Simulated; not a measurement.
# W: a two-dimensional strain map, part 2 of 2

Aim: for W, strain the cell in the xy plane and along z independently.

DFT LDA, scalar-relativistic, plane waves, PAW.

### 16 At p = -0.015, q = 0.000

The COD cell was measured well above room temperature, so it is larger than a cold one.

Contents of input.yaml:

```yaml
crystal:
  lattice:
    - [-1.5733405, 1.5733405, 1.5973]
    - [1.5733405, -1.5733405, 1.5973]
    - [1.5733405, 1.5733405, -1.5973]
  atoms:
    - { symbol: W, position: [0.0, 0.0, 0.0] }
basis:
  ecutwfc: 420
kpoints:
  mp_grid: { grid: [20, 20, 20] }
hamiltonian:
  xc: lda
scf:
  occupations: { method: gaussian, width: 0.15 }
output:
  forces: true
  stress: true
  eigenvalues: true
```

The program printed (excerpt; [...] marks lines left out):

```text
Warning: RAYON_NUM_THREADS=1 ignored (pool sized by the plan → 1); use --threads N
[...]
Pseudopotentials: kind: paw
Pseudopotential: W, paw, valence charge 14, recommended cutoff 420 eV (normal), W.paw
Functional definition: SPW92
[...]
Crystal: 1 atoms, lattice volume = 15.816 Å³
Basis set: ecut = 420 eV, 321 PW (Γ)
Bands: 11, of which v1, the nominal top of the filled ones, is band 7 counted from 1 (6 counted from 0)
Symmetry: 16 space group operations
Space group: I4/mmm (ITA 139), of the structure as read, at distance tolerance 2.5e-5 Å
k-points: 641 of 8000
[...]
SCF iter   1: F=—  HF=-10129.839645 eV  |F-HF|=—  |Δ(HF+E_count)|=         —  Δρ=4.84e-3  dr2=2.39e-3  ethr=1.77e-3  ⟨swp⟩=5.0  Hψ=37130  notcnv=0
[...]
SCF iter   6: F=-10129.838624 eV  HF=-10129.838624 eV  |F-HF|=5.46e-12  |Δ(HF+E_count)|=   1.09e-9  Δρ=3.70e-7  dr2=7.36e-12  ethr=1.76e-11  ⟨swp⟩=2.1  Hψ=21415  notcnv=0
[...]
SCF converged after 6 iterations
Free energy (F): -10129.838624 eV
[...]
E sigma→0 (E₀):  -10129.836488 eV
Entropy (-TS):   -0.004272 eV (-4.272 meV/atom)
Fermi energy:    22.358423 eV
[...]
--- Forces (eV/Å), atoms counted from 1 ---
  atom   1  W     -0.00000000     0.00000000     0.00000000
[...]
--- Stress (GPa, compression-positive) ---
       -6.495085       0.000000      -0.000000
        0.000000      -6.495085       0.000000
        0.000000       0.000000     -11.640947
  P = ⅓ Tr σ = -8.2104 GPa (-82.104 kbar)
--- Band table (eV; the first three rows and the last of 641) ---
  k-point 0: bands = ["-51.7819", "-15.3626", "-15.3562", "-15.3562", "12.7206", "20.9880", "20.9880", "21.1852", "24.3680", "24.6344", "36.7494"]
[...]
```

It took 8.6 s on 1 thread of an Arm CPU, shared host; peak memory 0.38 GiB.

### 17 p = -0.015, q = 0.030

Changes to input.yaml since step 16:

```diff
@@ -2,5 +2,5 @@
   lattice:
-    - [-1.5733405, 1.5733405, 1.5973]
-    - [1.5733405, -1.5733405, 1.5973]
-    - [1.5733405, 1.5733405, -1.5973]
+    - [-1.5733405, 1.5733405, 1.645219]
+    - [1.5733405, -1.5733405, 1.645219]
+    - [1.5733405, 1.5733405, -1.645219]
   atoms:
```

The program printed (excerpt; [...] marks lines left out):

```text
Warning: RAYON_NUM_THREADS=1 ignored (pool sized by the plan → 1); use --threads N
[...]
[... 3 set-up lines as earlier in the session ...]
[...]
Crystal: 1 atoms, lattice volume = 16.290 Å³
Basis set: ecut = 420 eV, 321 PW (Γ)
Bands: 11, of which v1, the nominal top of the filled ones, is band 7 counted from 1 (6 counted from 0)
[... 2 set-up lines as earlier in the session ...]
k-points: 641 of 8000
[...]
SCF iter   1: F=—  HF=-10129.784339 eV  |F-HF|=—  |Δ(HF+E_count)|=         —  Δρ=5.19e-3  dr2=2.93e-3  ethr=1.77e-3  ⟨swp⟩=5.0  Hψ=37255  notcnv=0
[...]
SCF iter   6: F=-10129.783180 eV  HF=-10129.783180 eV  |F-HF|=7.28e-12  |Δ(HF+E_count)|=   1.37e-9  Δρ=5.87e-7  dr2=1.11e-11  ethr=2.49e-11  ⟨swp⟩=1.9  Hψ=21717  notcnv=0
[...]
SCF converged after 6 iterations
Free energy (F): -10129.783180 eV
[...]
E sigma→0 (E₀):  -10129.780713 eV
Entropy (-TS):   -0.004934 eV (-4.934 meV/atom)
Fermi energy:    21.596438 eV
[...]
--- Forces (eV/Å), atoms counted from 1 ---
  atom   1  W      0.00000000     0.00000000    -0.00000000
[...]
--- Stress (GPa, compression-positive) ---
      -11.900157      -0.000000      -0.000000
       -0.000000     -11.900157       0.000000
        0.000000       0.000000     -25.232165
  P = ⅓ Tr σ = -16.3442 GPa (-163.442 kbar)
--- Band table (eV; the first three rows and the last of 641) ---
  k-point 0: bands = ["-52.5582", "-16.1879", "-16.1728", "-16.1728", "12.1385", "20.1964", "20.1964", "20.7448", "23.2997", "24.0321", "35.6031"]
[...]
```

It took 8.7 s on 1 thread of an Arm CPU, shared host; peak memory 0.38 GiB.

### 18 Point p = 0.000, q = -0.015

Changes to input.yaml since step 17:

```diff
@@ -2,5 +2,5 @@
   lattice:
-    - [-1.5733405, 1.5733405, 1.645219]
-    - [1.5733405, -1.5733405, 1.645219]
-    - [1.5733405, 1.5733405, -1.645219]
+    - [-1.5973, 1.5973, 1.5733405]
+    - [1.5973, -1.5973, 1.5733405]
+    - [1.5973, 1.5973, -1.5733405]
   atoms:
```

The program printed (excerpt; [...] marks lines left out):

```text
[...]
SCF converged after 6 iterations
Free energy (F): -10129.822872 eV
[...]
E sigma→0 (E₀):  -10129.820757 eV
Entropy (-TS):   -0.004229 eV (-4.229 meV/atom)
Fermi energy:    21.971865 eV
[...]
--- Forces (eV/Å), atoms counted from 1 ---
  atom   1  W     -0.00000000     0.00000000    -0.00000000
[...]
--- Stress (GPa, compression-positive) ---
      -14.326791       0.000000       0.000000
        0.000000     -14.326791      -0.000000
        0.000000       0.000000      -9.199589
  P = ⅓ Tr σ = -12.6177 GPa (-126.177 kbar)
--- Band table (eV; the first three rows and the last of 641) ---
  k-point 0: bands = ["-52.1837", "-15.7850", "-15.7850", "-15.7774", "12.4203", "20.5644", "20.7620", "20.7620", "23.9490", "24.2146", "36.4264"]
[...]
```

Run time: 8.5 s. Hardware: 1 thread of an Arm CPU, shared host; peak memory 0.38 GiB.

### 19 At p = 0.000, q = 0.015

Changes to input.yaml since step 18:

```diff
@@ -2,5 +2,5 @@
   lattice:
-    - [-1.5973, 1.5973, 1.5733405]
-    - [1.5973, -1.5973, 1.5733405]
-    - [1.5973, 1.5973, -1.5733405]
+    - [-1.5973, 1.5973, 1.6212595]
+    - [1.5973, -1.5973, 1.6212595]
+    - [1.5973, 1.5973, -1.6212595]
   atoms:
```

The program printed (excerpt; [...] marks lines left out):

```text
[...]
SCF converged after 6 iterations
Free energy (F): -10129.772038 eV
[...]
E sigma→0 (E₀):  -10129.769954 eV
Entropy (-TS):   -0.004168 eV (-4.168 meV/atom)
Fermi energy:    21.220408 eV
[...]
--- Forces (eV/Å), atoms counted from 1 ---
  atom   1  W     -0.00000000    -0.00000000     0.00000000
[...]
--- Stress (GPa, compression-positive) ---
      -19.024869       0.000000       0.000000
        0.000000     -19.024869       0.000000
        0.000000       0.000000     -23.606377
  P = ⅓ Tr σ = -20.5520 GPa (-205.520 kbar)
--- Band table (eV; the first three rows and the last of 641) ---
  k-point 0: bands = ["-52.9680", "-16.6120", "-16.6055", "-16.6055", "11.8404", "19.9380", "19.9380", "20.1213", "23.1421", "23.3861", "35.5225"]
[...]
```

It took 8.7 s on 1 thread of an Arm CPU, shared host; peak memory 0.38 GiB.

### 20 At p = 0.015, q = -0.030

Changes to input.yaml since step 19:

```diff
@@ -2,5 +2,5 @@
   lattice:
-    - [-1.5973, 1.5973, 1.6212595]
-    - [1.5973, -1.5973, 1.6212595]
-    - [1.5973, 1.5973, -1.6212595]
+    - [-1.6212595, 1.6212595, 1.549381]
+    - [1.6212595, -1.6212595, 1.549381]
+    - [1.6212595, 1.6212595, -1.549381]
   atoms:
```

The program printed (excerpt; [...] marks lines left out):

```text
[...]
SCF converged after 6 iterations
Free energy (F): -10129.781366 eV
[...]
E sigma→0 (E₀):  -10129.778845 eV
Entropy (-TS):   -0.005042 eV (-5.042 meV/atom)
Fermi energy:    21.598299 eV
[...]
--- Forces (eV/Å), atoms counted from 1 ---
  atom   1  W      0.00000000     0.00000000    -0.00000000
[...]
--- Stress (GPa, compression-positive) ---
      -21.167071       0.000000       0.000000
        0.000000     -21.167071      -0.000000
        0.000000       0.000000      -6.489607
  P = ⅓ Tr σ = -16.2746 GPa (-162.746 kbar)
--- Band table (eV; the first three rows and the last of 641) ---
  k-point 0: bands = ["-52.5583", "-16.1864", "-16.1864", "-16.1605", "12.1389", "19.9844", "20.5777", "20.5777", "23.2705", "24.0628", "35.8582"]
[...]
```

It took 8.6 s on 1 thread of an Arm CPU, shared host; peak memory 0.38 GiB.

### 21 p = 0.015, q = 0.000

Changes to input.yaml since step 20:

```diff
@@ -2,5 +2,5 @@
   lattice:
-    - [-1.6212595, 1.6212595, 1.549381]
-    - [1.6212595, -1.6212595, 1.549381]
-    - [1.6212595, 1.6212595, -1.549381]
+    - [-1.6212595, 1.6212595, 1.5973]
+    - [1.6212595, -1.6212595, 1.5973]
+    - [1.6212595, 1.6212595, -1.5973]
   atoms:
```

The program printed (excerpt; [...] marks lines left out):

```text
[...]
SCF converged after 6 iterations
Free energy (F): -10129.737379 eV
[...]
E sigma→0 (E₀):  -10129.735283 eV
Entropy (-TS):   -0.004192 eV (-4.192 meV/atom)
Fermi energy:    20.856068 eV
[...]
--- Forces (eV/Å), atoms counted from 1 ---
  atom   1  W     -0.00000000    -0.00000000     0.00000000
[...]
--- Stress (GPa, compression-positive) ---
      -25.604745       0.000000       0.000000
        0.000000     -25.604745       0.000000
        0.000000       0.000000     -21.084168
  P = ⅓ Tr σ = -24.0979 GPa (-240.979 kbar)
--- Band table (eV; the first three rows and the last of 641) ---
  k-point 0: bands = ["-53.3508", "-17.0116", "-17.0116", "-17.0040", "11.5604", "19.5370", "19.7207", "19.7207", "22.7439", "22.9873", "35.2142"]
[...]
```

It took 8.7 s on 1 thread of an Arm CPU, shared host; peak memory 0.38 GiB.

### 22 Point p = 0.015, q = 0.030

Changes to input.yaml since step 21:

```diff
@@ -2,5 +2,5 @@
   lattice:
-    - [-1.6212595, 1.6212595, 1.5973]
-    - [1.6212595, -1.6212595, 1.5973]
-    - [1.6212595, 1.6212595, -1.5973]
+    - [-1.6212595, 1.6212595, 1.645219]
+    - [1.6212595, -1.6212595, 1.645219]
+    - [1.6212595, 1.6212595, -1.645219]
   atoms:
```

The program printed (excerpt; [...] marks lines left out):

```text
[...]
SCF converged after 6 iterations
Free energy (F): -10129.651448 eV
[...]
E sigma→0 (E₀):  -10129.649288 eV
Entropy (-TS):   -0.004320 eV (-4.320 meV/atom)
Fermi energy:    20.146192 eV
[...]
--- Forces (eV/Å), atoms counted from 1 ---
  atom   1  W      0.00000000     0.00000000     0.00000000
[...]
--- Stress (GPa, compression-positive) ---
      -29.088223       0.000000       0.000000
        0.000000     -29.088223      -0.000000
       -0.000000       0.000000     -33.117334
  P = ⅓ Tr σ = -30.4313 GPa (-304.313 kbar)
--- Band table (eV; the first three rows and the last of 641) ---
  k-point 0: bands = ["-54.0980", "-17.7947", "-17.7882", "-17.7882", "11.0191", "18.9402", "18.9402", "19.1107", "21.9765", "22.2003", "34.3518"]
[...]
```

It took 8.8 s on 1 thread of an Arm CPU, shared host; peak memory 0.39 GiB.

### 23 Point p = 0.030, q = -0.015

Changes to input.yaml since step 22:

```diff
@@ -2,5 +2,5 @@
   lattice:
-    - [-1.6212595, 1.6212595, 1.645219]
-    - [1.6212595, -1.6212595, 1.645219]
-    - [1.6212595, 1.6212595, -1.645219]
+    - [-1.645219, 1.645219, 1.5733405]
+    - [1.645219, -1.645219, 1.5733405]
+    - [1.645219, 1.645219, -1.5733405]
   atoms:
```

The program printed (excerpt; [...] marks lines left out):

```text
[...]
SCF converged after 6 iterations
Free energy (F): -10129.680527 eV
[...]
E sigma→0 (E₀):  -10129.678037 eV
Entropy (-TS):   -0.004981 eV (-4.981 meV/atom)
Fermi energy:    20.496860 eV
[...]
--- Forces (eV/Å), atoms counted from 1 ---
  atom   1  W      0.00000000     0.00000000     0.00000000
[...]
--- Stress (GPa, compression-positive) ---
      -31.244608       0.000000       0.000000
        0.000000     -31.244608       0.000000
        0.000000      -0.000000     -18.384911
  P = ⅓ Tr σ = -26.9580 GPa (-269.580 kbar)
--- Band table (eV; the first three rows and the last of 641) ---
  k-point 0: bands = ["-53.7101", "-17.3938", "-17.3938", "-17.3688", "11.2975", "18.9894", "19.5408", "19.5408", "22.1065", "22.8334", "34.6702"]
[...]
```

It took 8.9 s on 1 thread of an Arm CPU, shared host; peak memory 0.38 GiB.

### 24 Results of the scan

Energy above the undisturbed cell in meV/atom; points alike by symmetry are filled in, and a dash was not computed:

| p \ q | -0.030 | -0.015 | 0.000 | 0.015 | 0.030 |
| --- | --- | --- | --- | --- | --- |
| -0.030 | -28.3 | -39.6 | -37.9 | -24.6 | -1.0 |
| -0.015 | -45.7 | – | -35.7 | – | 19.8 |
| 0.000 | -27.7 | -19.9 | 0.0 | 30.9 | 71.7 |
| 0.015 | 21.6 | – | 65.6 | – | 151.5 |
| 0.030 | 98.2 | 122.4 | 157.4 | – | 256.3 |

Pressure in GPa:

```csv
p \ q,-0.030,-0.015,0.000,0.015,0.030
-0.030,12.7,7.0,1.7,-3.1,-7.4
-0.015,1.6,–,-8.2,–,-16.3
0.000,-8.0,-12.6,-16.8,-20.6,-24.0
0.015,-16.3,–,-24.1,–,-30.4
0.030,-23.3,-27.0,-30.3,–,-35.9
```

### 25 What came out

The summary covers parts 1 to 2.

```
                         quantity                                      value
                    highest point  256.3 meV/atom at (p, q) = (0.030, 0.030)
lowest point away from the origin         -45.7 meV/atom at (-0.015, -0.030)
```

In words: Of the points run, the lowest is (-0.015, -0.030), 45.7 meV/atom below the undisturbed cell, which was taken as given and not relaxed at this level. At |p| = |q| = 0.030, points where p and q have the same sign cost 114.0 meV/atom on average, those of opposite sign 48.6: stretching in the plane is cheaper with a contraction along z. Spin-orbit coupling is left out for W.
